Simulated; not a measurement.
# Mg3Co: one candidate structure, part 2 of 2

Aim: relax Mg3Co from this start, structure listed in a database for this formula (Pmm2, No. 25), and see where it ends.

DFT PBE, scalar-relativistic, plane waves, PAW. The steps go on from the part before.

### 4 Variant: symmetry.detect false, dr2_threshold 1.0e-09

Input file input.yaml:

```yaml
crystal:
  lattice:
    - [2.9124097531, 0.0, 0.0]
    - [0.0, 4.6971404193, 0.0]
    - [0.0, 0.0, 5.2318827909]
  atoms:
    - { symbol: Mg, position: [0.0, 0.0, 0.6575551849] }
    - { symbol: Mg, position: [0.0, 0.5, 0.3277502311] }
    - { symbol: Mg, position: [0.5, 0.5, 0.8615941789] }
    - { symbol: Co, position: [0.5, 0.0, 0.1530994051], spin: 1.3 }
  symmetry: { detect: false }
basis:
  ecutwfc: 420
kpoints:
  mp_grid: { grid: [16, 10, 10] }
hamiltonian:
  xc: pbe
scf:
  occupations: { method: gaussian, width: 0.1 }
  convergence: { dr2_threshold: 1.0e-09 }
output:
  forces: true
  eigenvalues: true
  stress: true
magnetization:
  spin_polarized: true
```

Run with:

```
$ dft run input.yaml --threads 1 --pin off --max-ram 2560MiB --backend cpu --events-out ev --progress --plain --runs-dir out
```

The log of the run (excerpt; [...] marks lines left out):

```text
Warning: output.stress: scf.convergence.dr2_threshold = 1e-9 eV is looser than the 4e-10 eV advised for a printed stress (1e-10 eV for each atom of the cell: 4). What an SCF threshold leaves in a stress goes as its square root, and in the free energy as the threshold itself, and one [...]
Warning: RAYON_NUM_THREADS=1 ignored (pool sized by the plan → 1); use --threads N
[...]
Pseudopotentials: kind: paw
Pseudopotential: Mg, paw, valence charge 10, recommended cutoff 420 eV (normal), Mg.paw
Pseudopotential: Co, paw, valence charge 17, recommended cutoff 420 eV (normal), Co.paw
Functional definition: PBE
[...]
Crystal: 4 atoms, lattice volume = 71.572 Å³
Basis set: ecut = 420 eV, 1391 PW (Γ), exchange–correlation on 40×64×72 points (8 copies of the dense FFT grid, shifted against one another)
Bands: 29, of which v1, the nominal top of the filled ones, is band 24 counted from 1 (23 counted from 0)
Symmetry: 1 space group operations
k-points: 804 of 1600 (time reversal used)
[...]
Starting moments: Σ|m| = 1.3 μB on 1 of 4 sites
[...]
SCF converged after 14 iterations
Magnetization: 1.2337 μB (24.1168 up, 22.8832 down)
Absolute magnetization: 1.6033 μB (∫|ρ↑−ρ↓|, with the PAW one-centre terms)
Spin contamination: 0.1052 ħ² per cell (⟨S²⟩ above its minimum at these occupations)
Per-site moments (μB) at R_I (Å): [(-0.021502122379870304, 1.20136902315375), (-0.023320825361451577, 1.1717206223066032), (-0.00265541740390407, 1.1551308605983615), (1.3718678193439484, 1.1551308605983615)]
Free energy (F): -10896.736942 eV
[...]
E sigma→0 (E₀):  -10896.730812 eV
Entropy (-TS):   -0.012259 eV (-3.065 meV/atom)
Fermi energy:    8.187772 eV
[...]
--- Forces (eV/Å), atoms counted from 1 ---
  atom   1  Mg     0.00000000     0.00000000    -0.00021005
  atom   2  Mg     0.00000004     0.00000000     0.00013795
  atom   3  Mg     0.00000004     0.00000001     0.00001218
  atom   4  Co    -0.00000007    -0.00000001     0.00006016
[...]
--- Stress (GPa, compression-positive) ---
        0.003119       0.000001      -0.000001
       -0.000000       0.026960       0.000000
       -0.000000       0.000000       0.047973
  P = ⅓ Tr σ = 0.0260 GPa (0.260 kbar)
--- Band table (eV; the first three rows and the last of 1608) ---
[...]
```

Run time: 3.3 min. Hardware: 1 thread of Intel Xeon 6975P-C (Granite Rapids), shared host; peak memory 2.3 GiB.

```csv
run,ending,energy change,pressure (GPa),gap (eV),abs. moment (μB),force (eV/Å),cycles,time
step 3,converged,0,0.0,0.00,1.60,0.00,-,10 min
variant,converged,0.0 meV/atom,0.0,0.00,1.60,0.00,14,3.3 min
```

The changed use of symmetry and convergence setting doesn't alter the result here (within 0.5 meV/atom).

### 5 Results

This closing draws on all 2 parts. Changes of volume or cell count from the first structure of part 1.

Formation energies count from the elements, computed with the same settings in runs not shown here.

| quantity | value |
| --- | --- |
| cell | a = 2.912 Å, b = 4.697 Å, c = 5.232 Å, α = 90.00°, β = 90.00°, γ = 90.00° |
| space group | Pmm2 (No. 25) |
| volume | 17.89 Å³/atom |
| gap on the mesh | none (metal) |
| formation energy from the elements | +0.206 eV/atom |
| largest moment | 1.37 μB |

What this shows: The space group stayed Pmm2, and from the first guess the volume went from 17.63 to 17.89 Å³/atom. The formation energy of +0.21 eV/atom is positive, so the elements lie lower than this structure; another structure of the compound can lie lower.
